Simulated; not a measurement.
# SrO: short molecular dynamics

The task, for SrO: follow short trajectories in a supercell.

Method: DFT PBE, scalar-relativistic, plane waves, PAW.

**1. The system as given**

It takes space group P6_3/mmc (No. 194, hexagonal). The conventional cell has a = 3.553 Å, b = 3.553 Å, c = 6.217 Å, α = 90.00°, β = 90.00°, γ = 120.00°. Sr (site symmetry -6m2) is surrounded by 6 O at 2.57 Å. O (site symmetry -3m) is surrounded by 6 Sr at 2.57 Å.

As a file:

```xyz
4
Lattice="3.5533 0.0000 0.0000 -1.7766 3.0772 0.0000 0.0000 0.0000 6.2173" Properties=species:S:1:pos:R:3 pbc="T T T"
Sr    0.0000    2.0515    1.5543
Sr    1.7766    1.0257    4.6630
O     0.0000    0.0000    0.0000
O     0.0000    0.0000    3.1087
```

Source of the structure: the Materials Project (structure only).

**2. Probe: one point at the start**

File input.yaml:

```yaml
crystal:
  lattice:
    - [3.5532880902, 0.0, 0.0]
    - [-1.7766440451, 3.0772377531, 0.0]
    - [0.0, 0.0, 6.21730398]
  atoms:
    - { symbol: Sr, position: [0.33333333, 0.66666667, 0.25] }
    - { symbol: Sr, position: [0.66666667, 0.33333333, 0.75] }
    - { symbol: O, position: [0.0, 0.0, 0.0] }
    - { symbol: O, position: [0.0, 0.0, 0.5] }
basis:
  ecutwfc: 420
kpoints:
  mp_grid: { grid: [6, 6, 4] }
hamiltonian:
  xc: pbe
scf:
  occupations: { method: gaussian, width: 0.1 }
output:
  forces: true
  stress: true
  eigenvalues: true
```

The run is started by

```sh
$ dft run input.yaml --threads 4 --pin off --max-ram 5120MiB --backend cpu --events-out ev --progress --plain --runs-dir out
```

The log of the run (excerpt; [...] marks lines left out):

```text
[...]
SCF converged after 6 iterations
Free energy (F): -8228.891681 eV
[...]
E sigma→0 (E₀):  -8228.891681 eV
Fermi energy:    10.031494 eV
[...]
--- Forces (eV/Å), atoms counted from 1 ---
  atom   1  Sr     0.00000000    -0.00000000     0.00000000
  atom   2  Sr    -0.00000000     0.00000000     0.00000000
  atom   3  O      0.00000000    -0.00000000    -0.00000000
  atom   4  O      0.00000000    -0.00000000     0.00000000
[...]
--- Stress (GPa, compression-positive) ---
        1.519678       0.000000       0.000000
       -0.000000       1.519678       0.000000
        0.000000       0.000000       1.301236
  P = ⅓ Tr σ = 1.4469 GPa (14.469 kbar)
--- Band table (eV; the first three rows and the last of 21) ---
  k-point 0: bands = ["-24.4235", "-24.3156", "-8.5712", "-7.0439", "-6.0956", "-6.0956", "-6.0677", "-6.0431", "-6.0431", "-4.6069", "5.7811", "7.4750", "7.4750", "7.7104", "7.7104", "8.4898", "11.5734", "13.5044", "13.6476", "14.6993"]
[...]
```

It took 1.1 s on 4 threads of Arm Neoverse N1, shared host; peak memory 0.32 GiB.

No relaxation comes first: the listed cell is the starting point.

**3. The perfect supercell on the trajectory's mesh**

File input.yaml:

```yaml
crystal:
  lattice:
    - [-7.1065761804, 0.0, 0.0]
    - [-3.5532880902, -6.1544755062, 0.0]
    - [-3.5532880902, 0.0, 6.21730398]
  atoms:
    - { symbol: Sr, position: [0.5416666667, 0.1666666667, 0.25] }
    - { symbol: Sr, position: [0.0416666667, 0.1666666667, 0.25] }
    - { symbol: Sr, position: [0.5416666667, 0.6666666667, 0.25] }
    - { symbol: Sr, position: [0.0416666667, 0.6666666667, 0.25] }
    - { symbol: Sr, position: [0.9583333333, 0.3333333333, 0.75] }
    - { symbol: Sr, position: [0.4583333333, 0.3333333333, 0.75] }
    - { symbol: Sr, position: [0.9583333333, 0.8333333333, 0.75] }
    - { symbol: Sr, position: [0.4583333333, 0.8333333333, 0.75] }
    - { symbol: O, position: [0.5, 0.5, 0.0] }
    - { symbol: O, position: [0.0, 0.5, 0.0] }
    - { symbol: O, position: [0.5, 0.0, 0.0] }
    - { symbol: O, position: [0.0, 0.0, 0.0] }
    - { symbol: O, position: [0.25, 0.5, 0.5] }
    - { symbol: O, position: [0.75, 0.5, 0.5] }
    - { symbol: O, position: [0.25, 0.0, 0.5] }
    - { symbol: O, position: [0.75, 0.0, 0.5] }
  symmetry: { detect: false }
basis:
  ecutwfc: 420
kpoints:
  mp_grid: { grid: [2, 2, 2], shift: [0.5, 0.5, 0.5] }
hamiltonian:
  xc: pbe
scf:
  occupations: { method: gaussian, width: 0.1 }
output:
  forces: true
  stress: true
  eigenvalues: true
```

The run is started by

```sh
$ dft run input.yaml --threads 4 --pin off --max-ram 5120MiB --backend cpu --events-out ev --progress --plain --runs-dir out
```

The log of the run (excerpt; [...] marks lines left out):

```text
Warning: RAYON_NUM_THREADS=4 ignored (pool sized by the plan → 4); use --threads N
[...]
Pseudopotentials: kind: paw
Pseudopotential: Sr, paw, valence charge 10, recommended cutoff 420 eV (normal), Sr.paw
Pseudopotential: O, paw, valence charge 6, recommended cutoff 420 eV (normal), O.paw
Functional definition: PBE
[...]
Crystal: 16 atoms, lattice volume = 271.928 Å³
Basis set: ecut = 420 eV, 5311 PW (Γ), exchange–correlation on 96×96×96 points (8 copies of the dense FFT grid, shifted against one another)
Bands: 80, of which v1, the nominal top of the filled ones, is band 64 counted from 1 (63 counted from 0)
Symmetry: 1 space group operations
k-points: 4 of 8 (time reversal used)
[...]
SCF iter   1: F=—  HF=-32915.561606 eV  |F-HF|=—  |Δ(HF+E_count)|=         —  Δρ=1.93e-3  dr2=8.94e-3  ethr=1.77e-3  ⟨swp⟩=15.2  Hψ=2153  notcnv=0  defer=1
[...]
SCF iter   8: F=-32915.568555 eV  HF=-32915.568555 eV  |F-HF|=5.30e-9  |Δ(HF+E_count)|=   3.56e-8  Δρ=1.45e-6  dr2=7.14e-9  ethr=7.81e-11  ⟨swp⟩=5.0  Hψ=941  notcnv=0
[...]
SCF converged after 8 iterations
Free energy (F): -32915.568555 eV
[...]
E sigma→0 (E₀):  -32915.568555 eV
Fermi energy:    10.047007 eV
[...]
--- Forces (eV/Å), atoms counted from 1 ---
  atom   1  Sr    -0.00070345    -0.00040431    -0.00025300
  atom   2  Sr    -0.00070309    -0.00040546    -0.00025131
  atom   3  Sr    -0.00070454    -0.00040783    -0.00025457
  atom   4  Sr    -0.00070235    -0.00040754    -0.00025432
  atom   5  Sr     0.00070468     0.00040723     0.00025445
  atom   6  Sr     0.00070212     0.00040796     0.00025446
  atom   7  Sr     0.00070385     0.00040421     0.00025245
  atom   8  Sr     0.00070308     0.00040571     0.00025177
[...]
--- Stress (GPa, compression-positive) ---
        1.506643      -0.018912       0.010471
       -0.018912       1.528479      -0.002259
        0.010471      -0.002259       1.308685
  P = ⅓ Tr σ = 1.4479 GPa (14.479 kbar)
--- Band table (eV) ---
[...]
```

Wall time 4.9 s (4 threads of Arm Neoverse N1, shared host); peak memory 0.64 GiB.

**4. A trajectory at 1800 K**

31 steps of 1 fs with a Langevin thermostat, velocities drawn for 1800 K, at 1.06 times the reference volume.

Changes to input.yaml since step 3:

```diff
@@ -2,5 +2,5 @@
   lattice:
-    - [-7.1065761804, 0.0, 0.0]
-    - [-3.5532880902, -6.1544755062, 0.0]
-    - [-3.5532880902, 0.0, 6.21730398]
+    - [-7.2459561971, 0.0, 0.0]
+    - [-3.6229780985, -6.2751821414, 0.0]
+    - [-3.6229780985, 0.0, 6.3392428589]
   atoms:
@@ -22,3 +22,2 @@
     - { symbol: O, position: [0.75, 0.0, 0.5] }
-  symmetry: { detect: false }
 basis:
@@ -30,3 +29,5 @@
 scf:
-  occupations: { method: gaussian, width: 0.1 }
+  occupations: { method: fermi_dirac, width: 0.1551 }
+  lower_state_search: "off"
+  convergence: { dr2_threshold: 1.0e-07 }
 output:
@@ -34,2 +35,9 @@
   stress: true
-  eigenvalues: true
+md:
+  timestep: 1.0
+  n_steps: 31
+  ensemble: nvt_langevin
+  temperature: 1800.0
+  initial_velocities: maxwell_boltzmann
+  seed: 39105
+  friction: 0.005
```

The run is started by

```sh
$ dft run input.yaml --threads 4 --pin off --max-ram 5120MiB --backend cpu --events-out ev --progress --plain --runs-dir out
```

The log of the run (excerpt; [...] marks lines left out):

```text
Warning: md: disabling space-group detection — thermal motion breaks the input geometry's symmetry, so no spatial operation reduces the k-mesh or symmetrises the density; time reversal is kept, so that k and −k are solved as one point where they differ and the mesh holds both, and exact [...]
Warning: output.stress: scf.convergence.dr2_threshold = 1e-7 eV (the SCF's general default) is looser than the 1.6e-9 eV advised for a printed stress (1e-10 eV for each atom of the cell: 16). What an SCF threshold leaves in a stress goes as its square root, and in the free energy as the [...]
Warning: RAYON_NUM_THREADS=4 ignored (pool sized by the plan → 4); use --threads N
band count auto-derived: 82 (N_el = 128.0; filled up to band 64; 80 by the electrons, moments and atoms)
[...]
Pseudopotentials: kind: paw
Pseudopotential: Sr, paw, valence charge 10, recommended cutoff 420 eV (normal), Sr.paw
Pseudopotential: O, paw, valence charge 6, recommended cutoff 420 eV (normal), O.paw
Functional definition: PBE
[...]
Crystal: 16 atoms, lattice volume = 288.243 Å³
[...]
md step    30: t =    30.00 fs  T =   862.4 K  F+E_penalty+E_count = -32913.49389499 eV  E_kin = 1.783670 eV  P_inst = 0.0962 GPa  (7 SCF iters)
[...]
md step    31: t =    31.00 fs  T =   875.2 K  F+E_penalty+E_count = -32913.50825924 eV  E_kin = 1.810113 eV  P_inst = 0.0950 GPa  (7 SCF iters)
SCF converged after 7 iterations
Free energy (F): -32913.508259 eV
[...]
E sigma→0 (E₀):  -32913.508134 eV
Entropy (-TS):   -0.000250 eV (-0.016 meV/atom)
Fermi energy:    9.390221 eV
[...]
--- Forces (eV/Å), atoms counted from 1 ---
  atom   1  Sr     0.63867393     0.40688133    -0.23123401
  atom   2  Sr     0.76629878     0.36859308    -0.36163878
  atom   3  Sr     0.02941516    -0.41147718    -0.81044779
  atom   4  Sr    -0.75978746     1.41140779    -1.11237445
  atom   5  Sr    -0.37853144    -1.61489298    -0.16177039
  atom   6  Sr    -0.24049679    -0.75487543     0.73688874
  atom   7  Sr     1.19139121     1.45535412     0.46433595
  atom   8  Sr    -2.12740355     0.88693360     0.22155768
[...]
--- Stress (GPa, compression-positive) ---
       -0.604872      -0.317528       0.572734
       -0.317528      -0.018170      -0.923021
        0.572735      -0.923020      -1.104160
  P = ⅓ Tr σ = -0.5757 GPa (-5.757 kbar)
--- MD trajectory: 31 steps, t = 0.0 → 31.0 fs ---
  final state: T = 875.2 K   F+E_penalty+E_count = -32913.50825924 eV   E_kin = 1.810113 eV
```

It took 2.1 min on 4 threads of Arm Neoverse N1, shared host; peak memory 0.74 GiB.

**5. The trajectory in numbers**

Step by step (energy changes from step 0; pressure with its kinetic part):

| time (fs) | T (K) | potential (meV/atom) | pressure (GPa) |
| --- | --- | --- | --- |
| 0.0 | 1688 | 0.0 | -1.8 |
| 1.0 | 1682 | 0.4 | -1.8 |
| 2.0 | 1674 | 1.6 | -1.7 |
| 3.0 | 1660 | 3.7 | -1.7 |
| 4.0 | 1572 | 6.5 | -1.7 |
| 5.0 | 1508 | 9.8 | -1.7 |
| 6.0 | 1477 | 13.8 | -1.6 |
| 7.0 | 1476 | 18.4 | -1.6 |
| 8.0 | 1511 | 23.7 | -1.4 |
| 9.0 | 1439 | 29.5 | -1.3 |
| 10.0 | 1468 | 35.8 | -1.2 |
| 11.0 | 1376 | 42.6 | -1.1 |
| 12.0 | 1309 | 49.4 | -1.0 |
| 13.0 | 1318 | 56.5 | -0.9 |
| 14.0 | 1176 | 63.8 | -0.8 |
| 15.0 | 1132 | 71.1 | -0.7 |
| 16.0 | 1080 | 78.4 | -0.6 |
| 17.0 | 1047 | 85.4 | -0.5 |
| 18.0 | 999 | 92.0 | -0.4 |
| 19.0 | 947 | 98.3 | -0.3 |
| 20.0 | 939 | 104.2 | -0.2 |
| 21.0 | 911 | 109.7 | -0.1 |
| 22.0 | 893 | 114.4 | 0.0 |
| 23.0 | 921 | 117.8 | 0.1 |
| 24.0 | 809 | 120.3 | 0.0 |
| 25.0 | 791 | 122.2 | 0.0 |
| 26.0 | 784 | 123.5 | 0.1 |
| 27.0 | 815 | 124.1 | 0.1 |
| 28.0 | 793 | 124.3 | 0.1 |
| 29.0 | 816 | 124.2 | 0.1 |
| 30.0 | 862 | 123.8 | 0.1 |
| 31.0 | 875 | 122.9 | 0.1 |

Positions and forces at chosen times:

```xyz
16
Lattice="-7.246 0.000 0.000 -3.623 -6.275 0.000 -3.623 0.000 6.339" Properties=species:S:1:pos:R:3:forces:R:3 pbc="T T T" time_fs=21.0 T_K=911
Sr   -5.487   -1.106    1.586    0.443    0.302   -0.229
Sr   -2.007   -1.099    1.551    0.658    0.045   -0.512
Sr   -7.207   -4.116    1.623   -0.095   -0.205   -0.542
Sr   -3.548   -4.296    1.669   -0.502    1.849   -1.317
Sr  -10.841   -1.968    4.783   -0.424   -1.178   -0.080
Sr   -7.162   -1.962    4.681   -0.043   -0.875    0.521
Sr  -12.736   -5.341    4.703    0.675    1.194    0.382
Sr   -8.906   -5.193    4.728   -1.478    0.685    0.002
O    -5.264   -3.155   -0.003   -0.870    0.670    0.049
O    -1.865   -3.074   -0.001    0.793   -0.361   -0.178
O    -3.390   -0.104   -0.141   -1.231    0.606    0.153
O    -0.205    0.178   -0.092    1.731   -1.261    0.246
O    -5.394   -2.933    3.142   -0.444   -0.708    0.261
O    -9.156   -3.250    3.215    0.763    1.124   -0.319
O    -3.735   -0.009    3.068    0.964    0.164    0.104
O    -7.073    0.215    2.973   -0.940   -2.050    1.459
16
Lattice="-7.246 0.000 0.000 -3.623 -6.275 0.000 -3.623 0.000 6.339" Properties=species:S:1:pos:R:3:forces:R:3 pbc="T T T" time_fs=31.0 T_K=875
Sr   -5.516   -1.103    1.572    0.639    0.407   -0.231
Sr   -2.066   -1.147    1.512    0.766    0.369   -0.362
Sr   -7.209   -4.067    1.634    0.029   -0.411   -0.810
Sr   -3.511   -4.299    1.681   -0.760    1.411   -1.112
Sr  -10.851   -1.919    4.800   -0.379   -1.615   -0.162
Sr   -7.136   -1.919    4.633   -0.240   -0.755    0.737
Sr  -12.766   -5.383    4.682    1.191    1.455    0.464
Sr   -8.826   -5.172    4.706   -2.127    0.887    0.222
O    -5.264   -3.119    0.016   -0.785    0.545    0.040
O    -1.859   -3.087   -0.013    0.728   -0.335   -0.089
O    -3.388   -0.071   -0.137   -1.148    0.511   -0.056
O    -0.181    0.164   -0.081    1.639   -1.189    0.192
O    -5.377   -2.857    3.214   -0.312   -0.822   -0.148
O    -9.150   -3.208    3.173    0.774    0.932   -0.069
O    -3.714    0.063    3.025    0.864    0.033    0.313
O    -7.069    0.162    3.011   -0.881   -1.424    1.072
```

Pair distribution functions g(r) over the second half, up to half the cell's height:

| r (Å) | O-Sr |
| --- | --- |
| 2.05 | 0.0 |
| 2.15 | 0.2 |
| 2.25 | 1.1 |
| 2.35 | 0.9 |
| 2.45 | 3.4 |
| 2.55 | 5.1 |
| 2.65 | 7.5 |
| 2.75 | 4.3 |

**6. The last frame on a finer mesh**

File input.yaml:

```yaml
crystal:
  lattice:
    - [-7.2459561971, 0.0, 0.0]
    - [-3.6229780985, -6.2751821414, 0.0]
    - [-3.6229780985, 0.0, 6.3392428589]
  atoms:
    - { symbol: Sr, position: [0.5493832859, 0.1757348179, 0.2479638286] }
    - { symbol: Sr, position: [0.0744757903, 0.1828037816, 0.23850147] }
    - { symbol: Sr, position: [0.5419095885, 0.6481736722, 0.2578041639] }
    - { symbol: Sr, position: [0.0093602255, 0.6851138045, 0.2651607817] }
    - { symbol: Sr, position: [0.9659554566, 0.3057553829, 0.7572486261] }
    - { symbol: Sr, position: [0.4664878166, 0.3057818447, 0.7308266528] }
    - { symbol: Sr, position: [0.9636797758, 0.8578306953, 0.7385086232] }
    - { symbol: Sr, position: [0.4347684033, 0.8242661955, 0.7423897111] }
    - { symbol: O, position: [0.476620046, 0.497036896, 0.0025565565] }
    - { symbol: O, position: [0.0116063669, 0.4919032363, 0.9979662014] }
    - { symbol: O, position: [0.4728120748, 0.011262659, 0.9783923433] }
    - { symbol: O, position: [0.0443973022, 0.973845536, 0.9872994717] }
    - { symbol: O, position: [0.260901034, 0.4552542814, 0.507006279] }
    - { symbol: O, position: [0.7568844595, 0.5111809308, 0.5004943466] }
    - { symbol: O, position: [0.2790661596, 0.989937112, 0.4771859446] }
    - { symbol: O, position: [0.7511029839, 0.9741341011, 0.4749488016] }
basis:
  ecutwfc: 420
kpoints:
  mp_grid: { grid: [4, 4, 4] }
hamiltonian:
  xc: pbe
scf:
  occupations: { method: fermi_dirac, width: 0.1551 }
output:
  forces: true
  stress: true
  eigenvalues: true
  populations: true
```

The run is started by

```sh
$ dft run input.yaml --threads 4 --pin off --max-ram 5120MiB --backend cpu --events-out ev --progress --plain --runs-dir out
```

The log of the run (excerpt; [...] marks lines left out):

```text
Warning: RAYON_NUM_THREADS=4 ignored (pool sized by the plan → 4); use --threads N
band count auto-derived: 82 (N_el = 128.0; filled up to band 64; 80 by the electrons, moments and atoms)
[...]
Pseudopotentials: kind: paw
Pseudopotential: Sr, paw, valence charge 10, recommended cutoff 420 eV (normal), Sr.paw
Pseudopotential: O, paw, valence charge 6, recommended cutoff 420 eV (normal), O.paw
Functional definition: PBE
[...]
Crystal: 16 atoms, lattice volume = 288.243 Å³
Basis set: ecut = 420 eV, 5609 PW (Γ), exchange–correlation on 100×100×100 points (8 copies of the dense FFT grid, shifted against one another)
Bands: 82, of which v1, the nominal top of the filled ones, is band 64 counted from 1 (63 counted from 0)
Symmetry: 1 space group operations
Space group: P1 (ITA 1), of the structure as read, at distance tolerance 6.6e-5 Å
k-points: 36 of 64 (time reversal used)
[...]
  atom   4  Sr    -0.75827994     1.41247207    -1.11130202
  atom   5  Sr    -0.37949148    -1.61584629    -0.16180116
  atom   6  Sr    -0.24099629    -0.75368032     0.73691674
  atom   7  Sr     1.19191023     1.45599720     0.46394143
  atom   8  Sr    -2.12844983     0.88505986     0.22055721
[...]
--- Stress (GPa, compression-positive) ---
       -0.591865      -0.298957       0.566481
       -0.298957      -0.027733      -0.922690
        0.566481      -0.922690      -1.113087
  P = ⅓ Tr σ = -0.5776 GPa (-5.776 kbar)
--- Band table (eV; the first three rows and the last of 36) ---
[...]
--- Löwdin populations: 16 sites ---
  site symbol       q [e]
     0     Sr      8.3490
     1     Sr      8.3476
     2     Sr      8.3661
     3     Sr      8.3282
     4     Sr      8.3610
     5     Sr      8.3553
     6     Sr      8.3691
     7     Sr      8.3281
     8      O      7.3072
     9      O      7.3066
    10      O      7.3152
    11      O      7.3365
    12      O      7.3178
    13      O      7.3277
    14      O      7.3388
    15      O      7.3336
  spilling = 0.020409 (of n_electrons = 128.000000)
```

It took 53 s on 4 threads of Arm Neoverse N1, shared host; peak memory 1.1 GiB.

Per atom:

| atom | Löwdin electrons |
| --- | --- |
| Sr1 | 8.35 |
| Sr2 | 8.35 |
| Sr3 | 8.37 |
| Sr4 | 8.33 |
| Sr5 | 8.36 |
| Sr6 | 8.36 |
| Sr7 | 8.37 |
| Sr8 | 8.33 |
| O9 | 7.31 |
| O10 | 7.31 |
| O11 | 7.32 |
| O12 | 7.34 |
| O13 | 7.32 |
| O14 | 7.33 |
| O15 | 7.34 |
| O16 | 7.33 |

The Löwdin counts miss 2.61 of the 128 electrons, which the atomic orbitals do not span, so they are no charges.

Against the trajectory's mesh the free energy moves by +0.2 meV/atom and the forces by up to 0.003 eV/Å.

**7. Results**

```
                                                 quantity               value
               mean temperature, second half (1800 K run)  893 K, spread 90 K
                  mean pressure, second half (1800 K run)            -0.1 GPa
mean potential energy above the perfect cell (1800 K run)        117 meV/atom
       mean square move, first to last frame (1800 K run)  O 0.04, Sr 0.04 Å²
```

In words: Over the second half of the 1800 K run the temperature averages 893 K, with a standard deviation of 90 K. Among the stored frames no atom gets farther than 0.3 Å from its first place (drift of the whole removed), against a shortest distance of 2.62 Å, so within this short run the atoms stay near their sites. The coarse mesh of the trajectory leaves force errors of up to 0.00 eV/Å. Runs this short are not equilibrated, so the means are rough.
